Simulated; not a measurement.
# CuI: stress in a strained cell

Aim: deform CuI (equal xx and yy strain of -2 %) and compute stress, forces and field gradients with LAPW, PAW and all-electron datasets made for the crystal.

Program: an electronic-structure code. Level of theory: DFT PBEsol, scalar-relativistic. These are calculated values, not measurements.

### Step 1. Starting point

The structure is hexagonal, space group P6_3mc (No. 186). The conventional cell has a = 4.310 Å, b = 4.310 Å, c = 7.090 Å, α = 90.00°, β = 90.00°, γ = 120.00°. Cu (site symmetry 3m) is surrounded by 4 I at 2.62 to 2.73 Å. I (site symmetry 3m) is surrounded by 4 Cu at 2.62 to 2.73 Å.

As a file:

```
Cu I
1.0
     4.31000    0.00000    0.00000
    -2.15500    3.73257    0.00000
     0.00000    0.00000    7.09000
Cu I
2 2
Direct
  0.33333 0.66667 0.00000
  0.66667 0.33333 0.50000
  0.33333 0.66667 0.38500
  0.66667 0.33333 0.88500
```

Atoms are numbered in the order of the input: Cu1, Cu2, I3, I4.

### Step 2. After the deformation

Space group P6_3mc before, P6_3mc after.

### Step 3. LAPW, all electrons

input.yaml reads:

```yaml
crystal:
  lattice:
    - [4.2238002163, 0.0, 0.0]
    - [-2.1119001082, 3.6579182878, 0.0]
    - [0.0, 0.0, 7.09]
  atoms:
    - { symbol: Cu, position: [0.3333333333, 0.6666666667, 0.0] }
    - { symbol: Cu, position: [0.6666666667, 0.3333333333, 0.5] }
    - { symbol: I, position: [0.3333333333, 0.6666666667, 0.385] }
    - { symbol: I, position: [0.6666666667, 0.3333333333, 0.885] }
kpoints:
  mp_grid: { grid: [11, 11, 6] }
  band_path:
    path:
      - [0.0, 0.0, 0.0]
      - [0.5, 0.0, 0.0]
      - [0.3333333333, 0.3333333333, 0.0]
      - [0.0, 0.0, 0.0]
      - [0.0, 0.0, 0.5]
      - [0.5, 0.0, 0.5]
      - [0.3333333333, 0.3333333333, 0.5]
      - [0.0, 0.0, 0.5]
      - [0.5, 0.0, 0.5]
    npoints: 5
scf:
  occupations: { method: fermi_dirac, width: 0.03 }
hamiltonian:
  xc: pbesol
  pseudopotentials: { kind: all_electron, lapw: { basis_error: 0.001 } }
output:
  forces: true
  stress: true
  eigenvalues: true
```

Started as:

```console
$ dft run input.yaml --threads 1 --pin off --max-ram 6144MiB --backend cpu --events-out ev --progress --plain --runs-dir out
```

Output:

```text
LAPW: plane waves up to 8.841 Å⁻¹, error target 1.0e-3 eV per atom; small_component_spin mean_spin; Cu in spheres of 1.272 Å, 19 of its electrons in bands, Dirac shells []; I in spheres of 1.299 Å, 25 of its electrons in bands, Dirac shells []
Engine: dft
Pseudopotentials: kind: all_electron
Pseudopotential: Cu, LAPW, valence charge 19, Koelling and Harmon's equation, gaussian nucleus
Pseudopotential: I, LAPW, valence charge 25, Koelling and Harmon's equation, gaussian nucleus
Functional definition: PBEsol
  exchange = pbesol_x
  correlation = pbesol_c
Crystal: 4 atoms, lattice volume = 109.543 Å³
Basis set: ecut = 297.8307762990028 eV, 1285 PW (Γ), exchange–correlation at level 2
Bands: 53, of which v1, the nominal top of the filled ones, is band 44 counted from 1 (43 counted from 0)
Symmetry: 12 space group operations
Space group: P63mc (ITA 186), of the structure as read, at distance tolerance 4.8e-5 Å
k-points: 64 of 726 (time reversal used)
Non-local potential: Cu, projectors of the file, none
Non-local potential: I, projectors of the file, none
Initial density: superposition of atomic densities (chi_scale 0.1, normalization cell, long waves kept (reshape's long-wave potential 0.00 eV rms))
Initial wavefunctions: plane waves of lowest kinetic energy (no species holds an atomic orbital)
Functional: x = pbesol(κ = 0.804, μ = 0.12345679012345678), c = pbesol(β = 0.046)
iter 1 solved again at ethr=3.79e-4 eV; its pass at ethr=1.00e-1 eV (dr2=3.34e-1 eV) is discarded
SCF iter   1: F=—  HF=-477119.318082 eV  |F-HF|=—  |Δ(HF+E_count)|=         —  Δρ=1.85e-2  dr2=3.36e-1  ethr=3.79e-4  ⟨swp⟩=2.7  Hψ=22643  notcnv=0
preconditioner: auto → Resta (q_TF=auto, 2.631 Å⁻¹)  ε∞=6.8  [insulator: Δε(μ)=0.383 eV  Ē_g=8.865 eV  σ=0.030 eV  W_gap=1.00  n_scr=34 (ndim 8)  ℏωp=21.3 eV  f_vac=0.204  D(μ)=0.00/eV (n_scr^D=0)  ε∞_Penn≈6.8]
SCF iter   2: F=—  HF=-477120.118166 eV  |F-HF|=—  |Δ(HF+E_count)|=   8.00e-1  Δρ=1.36e-2  dr2=3.55e-1  ethr=3.79e-4  ⟨swp⟩=3.0  Hψ=11793  notcnv=0
SCF iter   3: F=—  HF=-477118.898302 eV  |F-HF|=—  |Δ(HF+E_count)|=    1.22e0  Δρ=7.81e-3  dr2=8.80e-2  ethr=3.79e-4  ⟨swp⟩=3.0  Hψ=10793  notcnv=0
SCF iter   4: F=—  HF=-477118.775700 eV  |F-HF|=—  |Δ(HF+E_count)|=   1.23e-1  Δρ=3.48e-3  dr2=1.26e-2  ethr=1.00e-4  ⟨swp⟩=3.0  Hψ=10856  notcnv=0
iter 5 solved again at ethr=1.18e-6 eV; its pass at ethr=1.44e-5 eV (dr2=1.04e-3 eV) is discarded
SCF iter   5: F=—  HF=-477118.765481 eV  |F-HF|=—  |Δ(HF+E_count)|=         —  Δρ=8.81e-4  dr2=1.04e-3  ethr=1.18e-6  ⟨swp⟩=2.0  Hψ=16553  notcnv=0
the basis was enlarged: its passes take 236.6 KiB over the memory plan, 1 of 1 planned eigensolver slots
SCF iter   6: F=—  HF=-477118.764961 eV  |F-HF|=—  |Δ(HF+E_count)|=   5.21e-4  Δρ=2.55e-4  dr2=1.55e-4  ethr=1.18e-6  ⟨swp⟩=2.8  Hψ=9780  notcnv=0
SCF iter   7: F=—  HF=-477118.765079 eV  |F-HF|=—  |Δ(HF+E_count)|=   1.18e-4  Δρ=1.62e-4  dr2=5.47e-5  ethr=1.76e-7  ⟨swp⟩=3.0  Hψ=9843  notcnv=0
SCF iter   8: F=—  HF=-477118.765116 eV  |F-HF|=—  |Δ(HF+E_count)|=   3.78e-5  Δρ=4.94e-5  dr2=5.52e-6  ethr=6.22e-8  ⟨swp⟩=3.0  Hψ=10298  notcnv=0
SCF iter   9: F=—  HF=-477118.765120 eV  |F-HF|=—  |Δ(HF+E_count)|=   3.89e-6  Δρ=1.44e-5  dr2=3.64e-7  ethr=6.28e-9  ⟨swp⟩=3.0  Hψ=10565  notcnv=0
SCF iter  10: F=—  HF=-477118.765121 eV  |F-HF|=—  |Δ(HF+E_count)|=   2.93e-7  Δρ=2.93e-6  dr2=1.24e-8  ethr=4.14e-10  ⟨swp⟩=3.0  Hψ=10507  notcnv=0
SCF iter  11: F=-477118.765120 eV  HF=-477118.765121 eV  |F-HF|=1.73e-8  |Δ(HF+E_count)|=   8.44e-9  Δρ=1.20e-6  dr2=2.79e-9  ethr=1.41e-11  ⟨swp⟩=3.0  Hψ=10411  notcnv=0
SCF 1 converged in 11 iterations: F = -477118.765120 eV  dr2 = 2.79e-9
NSCF: frozen V_eff on 41 k-points
SCF converged after 11 iterations
Free energy (F): -477118.765120 eV
Harris-Foulkes:  -477118.765121 eV  (|F-HF|=1.73e-8)
Internal energy: -477118.765120 eV  (E = F + TS)
E sigma→0 (E₀):  -477118.765120 eV
Fermi energy:    10.010478 eV
--- Per-component energies (eV) ---
  E_band       = -3672.068153
  E_kinetic    = 501213.851686
  E_xc         = -13325.920464
  E_electrostatic = -965006.696343  (all electrons and nuclei)
  E_smearing   = -0.000000  (= −TS)
  E_closure    = 0.000000  (closes the sum)
  E_atoms      = -477106.223302  (free atoms, spherical and without spin; not in F)
  Σ components = -477118.765120   (vs F -477118.765120, Δ=0.00e0)
  Basis errors (estimates in eV, not in F): energy 4.4e-4 per atom: plane waves 4.0e-4 (2.4e-4 summed), levels above the bands 2.1e-107, relativity 1.0e-8, radial functions 3.6e-5, core shells 1.8e-8; eigenvalues (radial functions only) 1.1e-6; not estimated: angular momenta, meshes, grids; target (lapw.basis_error) 1.0e-3; muffin-tin radii Cu 1.272 Å, I 1.299 Å
--- Forces (eV/Å), atoms counted from 1 ---
  atom   1  Cu     0.00000000     0.00000000     0.20919811
  atom   2  Cu    -0.00000000    -0.00000000     0.20919811
  atom   3  I     -0.00000000     0.00000000    -0.20920080
  atom   4  I     -0.00000000    -0.00000000    -0.20920080
  max |Σ_I F_I| component: 5.38e-6 eV/Å
--- Stress (GPa, compression-positive) ---
       -0.850362       0.000000      -0.000000
        0.000000      -0.850362      -0.000000
       -0.000000      -0.000000      -3.149222
  P = ⅓ Tr σ = -1.6166 GPa (-16.166 kbar)
--- Band table (eV; the first three rows and the last of 64) ---
  k-point 0: bands = ["-166.3273", "-166.3273", "-113.3935", "-113.3935", "-113.3935", "-113.3935", "-113.3884", "-113.3884", "-101.8649", "-101.8649", "-59.4380", "-59.4380", "-59.4380", "-59.4380", "-59.4175", "-59.4175", "-36.3108", "-36.3108", "-36.3108", "-36.3108", "-36.3021", "-36.3020", "-36.3007", "-36.3007", "-36.3004", "-36.3004", "-4.7414", "-4.2137", "3.7922", "5.5908", "5.5908", "5.6239", "5.6239", "5.7965", "7.4027", "7.4027", "7.5115", "7.5115", "7.5776", "8.8192", "8.8192", "9.2175", "9.4496", "9.4496", "10.5330", "11.3826", "14.2026", "14.2859", "14.2859", "15.3540", "15.3540", "17.0491", "17.4674"]
  k-point 1: bands = ["-166.3273", "-166.3273", "-113.3935", "-113.3935", "-113.3935", "-113.3935", "-113.3884", "-113.3884", "-101.8649", "-101.8649", "-59.4380", "-59.4380", "-59.4380", "-59.4380", "-59.4175", "-59.4175", "-36.3108", "-36.3108", "-36.3108", "-36.3108", "-36.3021", "-36.3020", "-36.3007", "-36.3007", "-36.3004", "-36.3004", "-4.7098", "-4.2535", "3.9142", "5.5919", "5.5919", "5.6205", "5.6205", "5.6474", "7.4119", "7.4119", "7.5065", "7.5065", "7.6334", "8.8561", "8.8561", "8.8908", "9.4017", "9.4017", "10.9667", "11.4282", "14.0542", "14.3233", "14.3233", "15.2299", "15.2299", "16.5982", "17.4798"]
  k-point 2: bands = ["-166.3273", "-166.3273", "-113.3935", "-113.3935", "-113.3935", "-113.3935", "-113.3884", "-113.3884", "-101.8649", "-101.8649", "-59.4380", "-59.4380", "-59.4380", "-59.4380", "-59.4175", "-59.4175", "-36.3108", "-36.3108", "-36.3108", "-36.3108", "-36.3020", "-36.3020", "-36.3006", "-36.3006", "-36.3004", "-36.3004", "-4.6210", "-4.3584", "4.2540", "5.2510", "5.5958", "5.5958", "5.6123", "5.6123", "7.4359", "7.4359", "7.4909", "7.4909", "7.7965", "8.4245", "8.9606", "8.9606", "9.2752", "9.2752", "11.5516", "11.5539", "14.0183", "14.4458", "14.4458", "14.9512", "14.9512", "15.6398", "17.6819"]
  k-point 63: bands = ["-166.3273", "-166.3273", "-113.3935", "-113.3935", "-113.3935", "-113.3935", "-113.3884", "-113.3884", "-101.8649", "-101.8649", "-59.4380", "-59.4380", "-59.4380", "-59.4380", "-59.4175", "-59.4175", "-36.3107", "-36.3107", "-36.3105", "-36.3105", "-36.3017", "-36.3017", "-36.3006", "-36.3006", "-36.3005", "-36.3005", "-3.9980", "-3.9980", "3.9106", "3.9106", "4.8654", "4.8654", "5.8183", "5.8183", "7.3234", "7.3234", "7.5191", "7.5191", "7.6422", "7.6422", "7.7974", "7.7974", "8.2607", "8.2607", "12.5234", "12.5234", "14.4069", "14.4069", "15.1299", "15.1299", "17.0543", "17.0543", "17.9766"]
```

Run time: 1.8 min. Hardware: 1 thread of Intel Xeon 6975P-C (Granite Rapids), shared host; peak memory 0.81 GiB.

Read from it: pressure -1.62 GPa; gap 1.08 eV, direct at Γ; largest force 0.209 eV/Å.

### Step 4. PAW on the default files

input.yaml reads:

```yaml
crystal:
  lattice:
    - [4.2238002163, 0.0, 0.0]
    - [-2.1119001082, 3.6579182878, 0.0]
    - [0.0, 0.0, 7.09]
  atoms:
    - { symbol: Cu, position: [0.3333333333, 0.6666666667, 0.0] }
    - { symbol: Cu, position: [0.6666666667, 0.3333333333, 0.5] }
    - { symbol: I, position: [0.3333333333, 0.6666666667, 0.385] }
    - { symbol: I, position: [0.6666666667, 0.3333333333, 0.885] }
kpoints:
  mp_grid: { grid: [11, 11, 6] }
scf:
  occupations: { method: fermi_dirac, width: 0.03 }
hamiltonian:
  xc: pbesol
  pseudopotentials: { kind: paw }
output:
  forces: true
  stress: true
  eigenvalues: true
  efg: { contact_densities: true }
```

Started as:

```console
$ dft run input.yaml --threads 1 --pin off --max-ram 6144MiB --backend cpu --events-out ev --progress --plain --runs-dir out
```

Output:

```text
I: output.efg is read without spin–orbit coupling, which moves field gradients at and beside such atoms by some per cent and up to a factor of two; PAW files take it under magnetization.noncollinear and magnetization.spin_orbit
[... 1 set-up line as earlier in the session ...]
Pseudopotentials: kind: paw
Pseudopotential: Cu, paw, valence charge 19, recommended cutoff 420 eV (normal)
Pseudopotential: I, paw, valence charge 17, recommended cutoff 420 eV (normal)
[... 3 set-up lines as earlier in the session ...]
Crystal: 4 atoms, lattice volume = 109.543 Å³
Basis set: ecut = 420 eV, 2105 PW (Γ), exchange–correlation on 60×60×96 points (8 copies of the dense FFT grid, shifted against one another)
Bands: 44, of which v1, the nominal top of the filled ones, is band 36 counted from 1 (35 counted from 0)
[... 2 set-up lines as earlier in the session ...]
k-points: 64 of 726 (time reversal used)
Non-local potential: Cu, projectors of the file, l = 0: 3, l = 1: 2, l = 2: 3, l = 3: 1
Non-local potential: I, projectors of the file, l = 0: 2, l = 1: 2, l = 2: 2, l = 3: 2
PAW form: soft (Blöchl's): semilocal exchange-correlation on the pseudo side does not see the compensation charge
PAW frozen core: Cu, regenerated for the run's functional, and the local potential with it (the file was generated under x = pbe(κ = 0.804, μ = 0.2195149727645171), c = pbe(β = 0.06672455060314922))
PAW frozen core: I, regenerated for the run's functional, and the local potential with it (the file was generated under x = pbe(κ = 0.804, μ = 0.2195149727645171), c = pbe(β = 0.06672455060314922))
PAW one-centre angular grid: Cu, 590 points (default); XC on 64 Gauss nodes
PAW one-centre angular grid: I, 590 points (default); XC on 64 Gauss nodes
Initial density: superposition of atomic densities (neutral atoms: chi_scale 0, normalization atom), corrected by the library's trained network
Initial wavefunctions: pseudopotential atomic-orbital guess
[... 1 set-up line as earlier in the session ...]
SCF iter   1: F=—  HF=-28042.520931 eV  |F-HF|=—  |Δ(HF+E_count)|=         —  Δρ=8.18e-3  dr2=4.27e-2  ethr=1.77e-3  ⟨swp⟩=7.9  Hψ=12595  notcnv=0  defer=16
preconditioner: auto → Resta (q_TF=auto, 2.544 Å⁻¹)  ε∞=6.7  [insulator: Δε(μ)=1.001 eV  Ē_g=8.940 eV  σ=0.030 eV  W_gap=1.00  n_scr=34 (ndim 8)  ℏωp=21.3 eV  f_vac=0.173  D(μ)=0.00/eV (n_scr^D=0)  ε∞_Penn≈6.7]
SCF iter   2: F=—  HF=-28042.517818 eV  |F-HF|=—  |Δ(HF+E_count)|=   3.11e-3  Δρ=5.74e-3  dr2=2.26e-2  ethr=5.92e-5  ⟨swp⟩=2.3  Hψ=6021  notcnv=0  defer=172
SCF iter   3: F=—  HF=-28042.510609 eV  |F-HF|=—  |Δ(HF+E_count)|=   7.21e-3  Δρ=1.54e-3  dr2=2.69e-3  ethr=3.14e-5  ⟨swp⟩=2.0  Hψ=3885  notcnv=0  defer=108
automatic band count: iteration 3 solves 43 bands in place of 44: the levels show a gap, and the empty bands left out lie too high to hold charge; the band table lists the bands solved (type scf.n_extra_bands for more)
SCF iter   4: F=—  HF=-28042.510251 eV  |F-HF|=—  |Δ(HF+E_count)|=   3.58e-4  Δρ=4.77e-4  dr2=1.65e-4  ethr=3.73e-6  ⟨swp⟩=2.0  Hψ=3893  notcnv=0  defer=108
SCF iter   5: F=—  HF=-28042.510303 eV  |F-HF|=—  |Δ(HF+E_count)|=   5.14e-5  Δρ=1.47e-4  dr2=3.87e-5  ethr=2.29e-7  ⟨swp⟩=2.5  Hψ=4331  notcnv=0  defer=108
SCF iter   6: F=—  HF=-28042.510357 eV  |F-HF|=—  |Δ(HF+E_count)|=   5.41e-5  Δρ=5.01e-5  dr2=2.50e-6  ethr=5.38e-8  ⟨swp⟩=2.0  Hψ=3796  notcnv=0  defer=108
SCF iter   7: F=—  HF=-28042.510360 eV  |F-HF|=—  |Δ(HF+E_count)|=   2.58e-6  Δρ=3.10e-5  dr2=9.26e-7  ethr=3.47e-9  ⟨swp⟩=2.0  Hψ=4436  notcnv=0  defer=108
SCF iter   8: F=-28042.510360 eV  HF=-28042.510360 eV  |F-HF|=8.09e-8  |Δ(HF+E_count)|=   7.42e-7  Δρ=6.14e-6  dr2=5.07e-8  ethr=1.39e-10  ⟨swp⟩=8.0  Hψ=13356  notcnv=0
SCF 1 converged in 8 iterations: F = -28042.510360 eV  dr2 = 5.07e-8
SCF converged after 8 iterations
Free energy (F): -28042.510360 eV
Harris-Foulkes:  -28042.510360 eV  (|F-HF|=8.09e-8)
Internal energy: -28042.510360 eV  (E = F + TS)
E sigma→0 (E₀):  -28042.510360 eV
Fermi energy:    8.853351 eV
--- Per-component energies (eV) ---
  E_band       = -1729.409324
  E_kinetic    = 980.123577
  E_local      = -15204.076393  (includes V_loc(G=0)·N_el)
  E_nonlocal   = 634.149385
  E_hartree    = 7060.989533
  E_xc         = -427.536200
  E_vxc        = -481.391489  (∫ρ·V_xc dr)
  E_paw        = -12751.622656  (= ΣΔE_a)
  E_vpaw       = -1780.185080  (= ΣTr[D̂ρ^β])
  E_aug_tail   = 0.000587  (compensation charges beyond the density's cutoff)
  E_ewald      = -8335.774882
  E_core_change = 1.236689  (= ΣΔE_core)
  E_smearing   = -0.000000  (= −TS)
  E_closure    = 0.000000  (closes the sum)
  Σ components = -28042.510360   (vs F -28042.510360, Δ=0.00e0)
--- Forces (eV/Å), atoms counted from 1 ---
  atom   1  Cu     0.00000000    -0.00000000     0.20952165
  atom   2  Cu     0.00000000     0.00000000     0.20952165
  atom   3  I     -0.00000000    -0.00000000    -0.20948906
  atom   4  I     -0.00000000     0.00000000    -0.20948906
  max |Σ_I F_I| component: 6.52e-5 eV/Å
--- Stress (GPa, compression-positive) ---
       -0.860905       0.000000      -0.000000
        0.000000      -0.860905      -0.000000
       -0.000000      -0.000000      -3.165493
  P = ⅓ Tr σ = -1.6291 GPa (-16.291 kbar)
--- PAW observables at the nuclei: V_zz in 10²¹ V/m², potentials from the cell's mean, atoms counted from 1 ---
  atom   1  Cu V_zz =    +1.253741   η = 0.0000   by run symmetry: allowed
            electrostatic potential = -3755.228522 V   contact ρ = 147239.547226 e/Å³
  atom   2  Cu V_zz =    +1.253741   η = 0.0000   by run symmetry: allowed
            electrostatic potential = -3755.228522 V   contact ρ = 147239.547226 e/Å³
  atom   3  I  V_zz =    -1.647242   η = 0.0000   by run symmetry: allowed
            electrostatic potential = -8887.749129 V   contact ρ = 1601671.116879 e/Å³
  atom   4  I  V_zz =    -1.647242   η = 0.0000   by run symmetry: allowed
            electrostatic potential = -8887.749129 V   contact ρ = 1601671.116879 e/Å³
--- Band table (eV; the first three rows and the last of 64) ---
  k-point 0: bands = ["-103.0221", "-103.0221", "-60.5942", "-60.5942", "-60.5942", "-60.5942", "-60.5712", "-60.5711", "-37.4719", "-37.4719", "-37.4719", "-37.4719", "-37.4623", "-37.4622", "-37.4614", "-37.4614", "-37.4611", "-37.4611", "-5.8974", "-5.3691", "2.6339", "4.4339", "4.4339", "4.4673", "4.4673", "4.6403", "6.2460", "6.2460", "6.3552", "6.3552", "6.4218", "7.6618", "7.6618", "8.0619", "8.2930", "8.2930", "9.3754", "10.2257", "13.0457", "13.1287", "13.1287", "14.1971", "14.1971"]
  k-point 1: bands = ["-103.0221", "-103.0221", "-60.5942", "-60.5942", "-60.5942", "-60.5942", "-60.5712", "-60.5711", "-37.4719", "-37.4719", "-37.4719", "-37.4719", "-37.4623", "-37.4622", "-37.4614", "-37.4614", "-37.4611", "-37.4611", "-5.8658", "-5.4089", "2.7561", "4.4350", "4.4350", "4.4639", "4.4639", "4.4911", "6.2552", "6.2552", "6.3502", "6.3502", "6.4777", "7.6988", "7.6988", "7.7349", "8.2450", "8.2450", "9.8093", "10.2713", "12.8973", "13.1662", "13.1662", "14.0730", "14.0730"]
  k-point 2: bands = ["-103.0221", "-103.0221", "-60.5942", "-60.5942", "-60.5942", "-60.5942", "-60.5712", "-60.5711", "-37.4719", "-37.4719", "-37.4719", "-37.4719", "-37.4623", "-37.4622", "-37.4613", "-37.4613", "-37.4612", "-37.4612", "-5.7769", "-5.5140", "3.0963", "4.0943", "4.4389", "4.4389", "4.4556", "4.4556", "6.2793", "6.2793", "6.3345", "6.3345", "6.6407", "7.2685", "7.8035", "7.8035", "8.1184", "8.1184", "10.3943", "10.3968", "12.8613", "13.2888", "13.2888", "13.7944", "13.7944"]
  k-point 63: bands = ["-103.0221", "-103.0221", "-60.5943", "-60.5943", "-60.5942", "-60.5942", "-60.5711", "-60.5711", "-37.4718", "-37.4718", "-37.4716", "-37.4716", "-37.4619", "-37.4619", "-37.4613", "-37.4613", "-37.4612", "-37.4612", "-5.1532", "-5.1532", "2.7528", "2.7528", "3.7078", "3.7078", "4.6614", "4.6614", "6.1658", "6.1658", "6.3628", "6.3628", "6.4854", "6.4854", "6.6410", "6.6410", "7.1039", "7.1039", "11.3654", "11.3654", "13.2511", "13.2511", "13.9731", "13.9731", "15.8978"]
```

Wall time 13 s (1 thread of Intel Xeon 6975P-C (Granite Rapids), shared host); peak memory 0.58 GiB.

This run gives: pressure -1.63 GPa; gap on the k mesh 1.08 eV; largest force 0.210 eV/Å; Vzz Cu1 1.25 (η = 0.00), I3 -1.65 (η = 0.00) (10²¹ V/m²).

(Part 1 of 2 ends here.)
